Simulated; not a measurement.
# C: stress in a strained cell, part 2 of 2

Aim: deform C (equal xx and yy strain of +2 %) and compute stress, forces and field gradients with LAPW, PAW and all-electron datasets made for the crystal.

DFT PBE; a database cell (COD). «Crystal datasets» are all-electron PAW datasets made for this crystal.

## (5) Datasets made for this crystal

File input.yaml:

```yaml
crystal:
  lattice:
    - [1.2545994494, 0.7243433298, 11.15]
    - [-1.2545994494, 0.7243433298, 11.15]
    - [0.0, -1.4486866597, 11.15]
  atoms:
    - { symbol: C, position: [0.05, 0.05, 0.05] }
    - { symbol: C, position: [0.95, 0.95, 0.95] }
    - { symbol: C, position: [0.283, 0.283, 0.283] }
    - { symbol: C, position: [0.717, 0.717, 0.717] }
kpoints:
  mp_grid: { grid: [15, 15, 15] }
scf:
  occupations: { method: fermi_dirac, width: 0.08 }
hamiltonian:
  xc: pbe
  pseudopotentials: { kind: all_electron, datasets: crystal }
output:
  forces: true
  stress: true
  eigenvalues: true
  efg: { contact_densities: true }
```

Launch:

```console
> dft run input.yaml --threads 1 --pin off --max-ram 4096MiB --backend cpu --events-out ev --progress --plain --runs-dir out
```

Log:

```text
basis.fft_grid_basis auto: the FFT boxes are laid along the combinations [[1, 0, -1], [0, 1, -1], [0, 0, 1]] of the cell's own vectors, 2.509, 2.509 and 11.244 Å long. The dense box has 20×20×90 points. Along the cell's own vectors, as sized, it would have 90×90×90, 20.25 times as many. Of the 12 symmetry operations that the crystal satisfies within crystal.symmetry.tolerance (time reversal apart; of a slab, those that keep its plane) the dense box along the cell's own vectors carries 12, and the one as laid loses 8 of those. basis.fft_grid_basis: typed keeps the cell's own vectors: state it where this run's energies or levels are differenced outside the engine with another run's, or held beside a run that keeps those vectors.
hamiltonian.pseudopotentials.datasets: crystal makes datasets for this crystal and solves the spheres of its atoms anew in each pass: cutoff 580.0 eV, the density's 2320.0 eV; for an error of 0.50 meV an atom under PBE, 2.0 meV for the cell; an energy difference from a run of another recipe may be off by several times the error for the cell, under r2SCAN by more, where some 0.1 meV an atom stays at smaller errors; C in spheres of 0.720 Å, 4 of its electrons in bands
band count auto-derived: 15 (N_el = 16.0; filled up to band 8; 12 by the electrons, moments and atoms)
Engine: dft
Pseudopotentials: kind: all_electron
Pseudopotential: C, paw, valence charge 4, recommended cutoff 580 eV (normal), Koelling and Harmon's equation, gaussian nucleus
Functional definition: PBE
  parameter kappa = 0.804
  parameter beta = 0.06672455060314922
  exchange = pbe_x(kappa = kappa, mu = beta*pi^2/3)
  correlation = pbe_c(beta = beta)
Crystal: 4 atoms, lattice volume = 60.796 Å³
Basis set: ecut = 580 eV, 1897 PW (Γ), FFT grids on a1−a3, a2−a3, a3, exchange–correlation on 40×40×180 points (8 copies of the dense FFT grid, shifted against one another)
Bands: 15, of which v1, the nominal top of the filled ones, is band 8 counted from 1 (7 counted from 0)
Symmetry: 12 space group operations
Space group: R-3m (ITA 166), of the structure as read, at distance tolerance 3.9e-5 Å
k-points: 344 of 3375
Non-local potential: C, projectors of the file, l = 0: 1, l = 1: 1
PAW form: soft (Blöchl's): semilocal exchange-correlation on the pseudo side does not see the compensation charge
PAW one-centre angular grid: C, 110 points (default); XC on its mesh's 1861 points in the sphere
Initial density: superposition of atomic densities (neutral atoms: chi_scale 0, normalization atom)
Initial wavefunctions: pseudopotential atomic-orbital guess
Functional: x = pbe(κ = 0.804, μ = 0.2195149727645171), c = pbe(β = 0.06672455060314922)
iter 1 solved again at ethr=2.88e-2 eV; its pass at ethr=1.00e-1 eV (dr2=4.61e0 eV) is discarded
SCF iter   1: F=—  HF=-4149.033921 eV  |F-HF|=—  |Δ(HF+E_count)|=         —  Δρ=9.64e-2  dr2=4.74e0  ethr=2.88e-2  ⟨swp⟩=2.7  Hψ=32379  notcnv=0
preconditioner: auto → LDOS  [metal: Δε(μ)=0.287 eV  Ē_g=17.793 eV  σ=0.080 eV  W_gap=0.48  n_scr=6 (ndim 8)  ℏωp=19.0 eV  f_vac=0.368  D(μ)=0.12/eV (n_scr^D=2)  β→1.0]
SCF iter   2: F=—  HF=-4147.640757 eV  |F-HF|=—  |Δ(HF+E_count)|=    1.39e0  Δρ=3.09e-2  dr2=6.47e-1  ethr=2.88e-2  ⟨swp⟩=4.7  Hψ=16892  notcnv=0  defer=156
SCF iter   3: F=—  HF=-4147.389328 eV  |F-HF|=—  |Δ(HF+E_count)|=   2.51e-1  Δρ=1.14e-2  dr2=8.76e-2  ethr=4.04e-3  ⟨swp⟩=4.2  Hψ=15751  notcnv=0  defer=77
iter 4 solved again at ethr=3.40e-5 eV; its pass at ethr=5.47e-4 eV (dr2=5.44e-3 eV) is discarded
SCF iter   4: F=—  HF=-4147.368094 eV  |F-HF|=—  |Δ(HF+E_count)|=   2.12e-2  Δρ=3.23e-3  dr2=5.70e-3  ethr=3.40e-5  ⟨swp⟩=2.1  Hψ=23317  notcnv=0  defer=14
SCF iter   5: F=—  HF=-4147.366924 eV  |F-HF|=—  |Δ(HF+E_count)|=   1.17e-3  Δρ=1.07e-3  dr2=6.38e-4  ethr=3.40e-5  ⟨swp⟩=3.0  Hψ=9466  notcnv=0  defer=6
SCF iter   6: F=—  HF=-4147.366767 eV  |F-HF|=—  |Δ(HF+E_count)|=   1.57e-4  Δρ=2.51e-4  dr2=4.77e-5  ethr=3.99e-6  ⟨swp⟩=2.0  Hψ=10918  notcnv=0  defer=5
SCF iter   7: F=—  HF=-4147.366743 eV  |F-HF|=—  |Δ(HF+E_count)|=   2.38e-5  Δρ=4.38e-5  dr2=1.09e-6  ethr=2.98e-7  ⟨swp⟩=3.4  Hψ=9930  notcnv=0  defer=3
SCF iter   8: F=—  HF=-4147.366744 eV  |F-HF|=—  |Δ(HF+E_count)|=   1.09e-6  Δρ=1.94e-5  dr2=1.70e-7  ethr=6.83e-9  ⟨swp⟩=3.0  Hψ=9250  notcnv=0  defer=1
SCF iter   9: F=-4147.366744 eV  HF=-4147.366744 eV  |F-HF|=2.58e-9  |Δ(HF+E_count)|=   2.72e-8  Δρ=2.14e-6  dr2=2.83e-9  ethr=1.06e-9  ⟨swp⟩=2.9  Hψ=8673  notcnv=0
SCF 1 converged in 9 iterations: F = -4147.366740 eV  dr2 = 2.83e-9
  Residual-converged pass: ⟨swp⟩=4.1  Hψ=12751  notcnv=0  max |occ|·‖R‖ = 6.6e-6 eV (tolerance 6.7e-6 eV)  dr2=4.39e-9  dr2_onsite=1.14e-9  max |Δocc| = 5.9e-10
SCF converged after 9 iterations
Free energy (F): -4147.366740 eV
Harris-Foulkes:  -4147.366740 eV  (|F-HF|=2.58e-9)
Internal energy: -4147.364576 eV  (E = F + TS)
E sigma→0 (E₀):  -4147.365658 eV
Entropy (-TS):   -0.002164 eV (-0.541 meV/atom)
Past the cutoff: the bands carry plane waves up to 1.75 times it, of which those up to 1.5 times it add -0.000224 eV an atom, each by itself; the spheres take 0.000177 eV an atom off the energy for waves past 1.75 times it
By the cutoff:   a pressure is off by up to 0.006 GPa (1.2 times the spheres' own share and the shells' term, over an atom's volume, and 0.004 GPa: a bound that held against runs at twice the plane waves)
Past the cutoffs: a stress includes 0.0010 GPa for waves and charges beyond them, in addition to the slope of what the spheres take
In the spheres:  the bands' charges fall short by 2.6e-7 e at most (sound up to 1e-3)
Fermi energy:    2.328739 eV
--- Per-component energies (eV) ---
  The terms above E_closure are by the made datasets' own strengths, without shells solved beside the bands.
--- Forces (eV/Å), atoms counted from 1 ---
  atom   1  C      0.00000000    -0.00000000     0.23260269
  atom   2  C     -0.00000000     0.00000000    -0.23260269
  atom   3  C      0.00000000    -0.00000000     0.11765977
  atom   4  C     -0.00000000     0.00000000    -0.11765977
  max |Σ_I F_I| component: 5.55e-17 eV/Å
--- Stress (GPa, compression-positive) ---
      -12.003562      -0.000000      -0.000000
       -0.000000     -12.003562      -0.000000
       -0.000000      -0.000000       1.005638
  P = ⅓ Tr σ = -7.6672 GPa (-76.672 kbar)
--- PAW observables at the nuclei: V_zz in 10²¹ V/m², potentials from the cell's mean, atoms counted from 1 ---
  atom   1  C  V_zz =    +2.324416   η = 0.0000   by run symmetry: allowed
            electrostatic potential = -407.619923 V   contact ρ = 867.094942 e/Å³
  atom   2  C  V_zz =    +2.324416   η = 0.0000   by run symmetry: allowed
            electrostatic potential = -407.619923 V   contact ρ = 867.094942 e/Å³
  atom   3  C  V_zz =    +2.227660   η = 0.0000   by run symmetry: allowed
            electrostatic potential = -407.639132 V   contact ρ = 867.065097 e/Å³
  atom   4  C  V_zz =    +2.227660   η = 0.0000   by run symmetry: allowed
            electrostatic potential = -407.639132 V   contact ρ = 867.065097 e/Å³
--- Band table (eV; the first three rows and the last of 344) ---
  k-point 0: bands = ["-16.8402", "-16.6863", "-5.4134", "-4.4234", "-0.7268", "-0.7268", "-0.7165", "-0.7165", "5.5885", "7.4670", "8.7625", "10.3098", "10.3098"]
  k-point 1: bands = ["-16.7380", "-16.5850", "-5.2914", "-4.3056", "-1.1460", "-1.1302", "-0.9383", "-0.9244", "5.7268", "7.5937", "8.8909", "10.3486", "10.3881"]
  k-point 2: bands = ["-16.4320", "-16.2819", "-4.9273", "-3.9545", "-2.2552", "-2.2275", "-1.4741", "-1.4545", "6.1414", "7.9730", "9.2715", "10.3144", "10.3984"]
  k-point 343: bands = ["-16.7380", "-16.5850", "-5.2908", "-4.3066", "-1.1460", "-1.1302", "-0.9383", "-0.9244", "6.0473", "6.7113", "10.2824", "10.3444", "10.4302"]
```

It took 67 s on 1 thread of Intel Xeon Platinum 8488C (Sapphire Rapids), shared host; peak memory 1.9 GiB.

This run gives: pressure -7.67 GPa; no gap; largest force 0.233 eV/Å; Vzz C1 2.32 (η = 0.00), C3 2.23 (η = 0.00) (10²¹ V/m²).

## (6) Stress and forces compared

Stress (GPa, compression positive):

```tsv
method	xx	yy	zz	yz	xz	xy
LAPW	-12.00	-12.00	1.00	0.00	0.00	0.00
PAW	-11.94	-11.94	1.00	0.00	0.00	0.00
crystal datasets	-12.00	-12.00	1.01	0.00	0.00	0.00
```

Forces (eV/Å):

```tsv
atom	LAPW x	LAPW y	LAPW z	PAW x	PAW y	PAW z	crystal datasets x	crystal datasets y	crystal datasets z
C1	0.000	0.000	0.233	0.000	0.000	0.232	0.000	0.000	0.233
C2	0.000	0.000	-0.233	0.000	0.000	-0.232	0.000	0.000	-0.233
C3	0.000	0.000	0.118	0.000	0.000	0.117	0.000	0.000	0.118
C4	0.000	0.000	-0.118	0.000	0.000	-0.117	0.000	0.000	-0.118
```

```
          method  pressure (GPa)  largest force (eV/Å)  Vzz C1 (10²¹ V/m²)  Vzz C3 (10²¹ V/m²)  SCF cycles, all passes
            LAPW           -7.67                 0.233                   –                   –                       7
             PAW           -7.63                 0.232                2.11                2.01                       6
crystal datasets           -7.67                 0.233                2.32                2.23                       9
```

## (7) Outcome

What follows sums up all 2 parts.

| quantity | value |
| --- | --- |
| pressure | LAPW -7.67, PAW -7.63, crystal datasets -7.67 GPa |
| largest shear or deviatoric stress (LAPW) | 8.67 GPa |

In words: The largest part of the stress beyond the pressure is 8.67 GPa in size, in the zz component; the atoms are carried along and not relaxed. No run of the undeformed cell stands beside it, so the pressure holds what the given cell had before the change. PAW: stress within 0.06 GPa of LAPW, forces within 1 meV/Å. Crystal datasets: stress within 0.01 GPa of LAPW, forces within 1 meV/Å.
